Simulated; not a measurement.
# C (Fd-3m): projected density of states from a Python script

Wanted for C (Fd-3m): a projected density of states.

All numbers are computed with an electronic-structure code, driven from Python. Level of theory: DFT PBEsol+D3(BJ), plane waves, PAW.

**Experimental background.**

From “Enhanced Electron Emission Performance and Air‐Surface Stability in ScO‐Terminated Diamond for Thermionic Energy Converters”, 2024, pmc:11600692, for a bulk crystal of C: band gap 5.47 eV.

How close the calculation comes is told below.

**1. The structure**

Symmetry: Fd-3m, No. 227, cubic system. The conventional cell has a = 3.567 Å, b = 3.567 Å, c = 3.567 Å, α = 90.00°, β = 90.00°, γ = 90.00°. Around C (site symmetry -43m) lie 4 C at 1.54 Å.

No structure file is read: the coordinates are typed or built in the script.

**2. The script**

pdos.py reads:

```python
# -*- coding: utf-8 -*-
"""Which atoms and shells make the states of C."""

import sys

import dft as az
import numpy as np


def main():
    crystal = (
        az.Lattice.from_parameters(2.522066, 2.522066, 2.522066, alpha=60.0, beta=60.0, gamma=60.0)
        .atom("C", [0.0, 0.0, 0.0])
        .atom("C", [0.25, 0.25, 0.25])
    )

    calculation = (
        crystal.calculation()
        .occupations("fixed")
        .basis(420, density_ratio=8)
        .functional("pbesol", dispersion="D3(BJ)")
        .kpoints(spacing=0.31)
        .mixing("anderson", beta=0.2)
        .scf(extra_bands=10)
        .density_of_states(projected=True, energy_step=0.1)
    )
    try:
        out = calculation.run()
    except az.NonConvergedError as error:
        sys.exit(f"no convergence: {error}")
    except az.RefusalError as error:
        sys.exit(f"input refused: {error}")
    rep = out.report

    dos = out.density_of_states()
    energy = np.asarray(dos.energies_ev) - dos.fermi_ev
    curves = {}
    for site in out.projected_density_of_states().sites:
        for shell in site.shells:
            weight = sum(np.sum(curve.g_bin_mean_per_ev, axis=0) for curve in shell.curves)
            name = f"{site.species} {shell.label}"
            curves[name] = curves.get(name, 0) + weight

    step = energy[1] - energy[0]
    windows = [(-10, -5), (-5, 0), (0, 4)]
    print("states by shell in windows of E - E_F (eV):", windows)
    for name, g in curves.items():
        print(f"{name:8s}", " ".join(f"{step * g[(energy >= a) & (energy < b)].sum():8.3f}" for a, b in windows))
    filled = (energy < 0) & (energy > -10)
    for name, g in curves.items():
        if g[filled].sum() * step > 0.5:
            print(f"centre of {name}: {np.average(energy[filled], weights=g[filled]):.2f} eV")


if __name__ == "__main__":
    main()
```

**3. Running it**

The run is started by

```sh
python pdos.py
```

The program printed:

```text
states by shell in windows of E - E_F (eV): [(-10, -5), (-5, 0), (0, 4)]
C 2S        0.321    0.071    0.000
C 2P        2.499    1.997    0.000
centre of C 2P: -5.35 eV
```

Run time: 0.9 s. Hardware: 1 thread of Arm Neoverse V2, shared host; peak memory 0.3 GiB.

**4. Size and end state of the run**

The report of the run holds:

| item | value |
| --- | --- |
| SCF cycles in all | 5 |
| k-points solved | 47 |
| plane waves | 229 |
| bands | 14 |
| valence electrons | 8 |
| free energy (eV) | -493.59314 |
| Fermi level (eV) | 13.290 |
| lowest empty less highest filled level on the mesh, by band count (eV) | 4.042 |

**5. Density of states**

From dos.tsv among the run's results, states per cell in windows of 2 eV from the Fermi level (on a coarse mesh the curve is spiky, and it ends where the bands solved end):

| from | to | states |
| --- | --- | --- |
| -10 | -8 | 0.80 |
| -8 | -6 | 1.28 |
| -6 | -4 | 1.47 |
| -4 | -2 | 1.09 |
| -2 | 0 | 0.28 |
| 0 | 2 | 0.00 |
| 2 | 4 | 0.00 |
| 4 | 6 | 0.49 |
| 6 | 8 | 1.53 |

**6. Summary of results**

| quantity | value |
| --- | --- |
| free energy | -493.5931 eV (-246.7966 eV/atom) |
| gap on the mesh | 4.04 eV |

On the mesh the gap is 4.04 eV; the true edges may lie between its points. Measured gap of C: 5.47 eV (quoted in “Enhanced Electron Emission Performance and Air‐Surface Stability in ScO‐Terminated Diamond for Thermionic Energy Converters”, 2024, pmc:11600692). This calculation gives 4.04 eV (-26.1 %). 2 values of this kind are on record in papers (5.47 to 5.5 eV); this one was drawn at random among those near their median. Semilocal functionals underestimate gaps, which is the main cause of such a shortfall; excitons and temperature, left out, lower measured gaps and so can't explain it. Reading the output:
- The Fermi level of a run with fixed occupations marks the highest occupied state on its mesh, not mid-gap.
- The crystal has a gap of about 4.04 eV on the mesh; bins of finite width blur the band edges.
- Curves are summed over the cell's atoms. Only shells that the potentials hold have channels, so projections don't add up to the total, least of all where a shell is missing (p of most metals); heights and places of peaks move with the mesh.
- The density of states is complete only as far up as bands were computed.
- A band centre counts only the states inside the window taken.
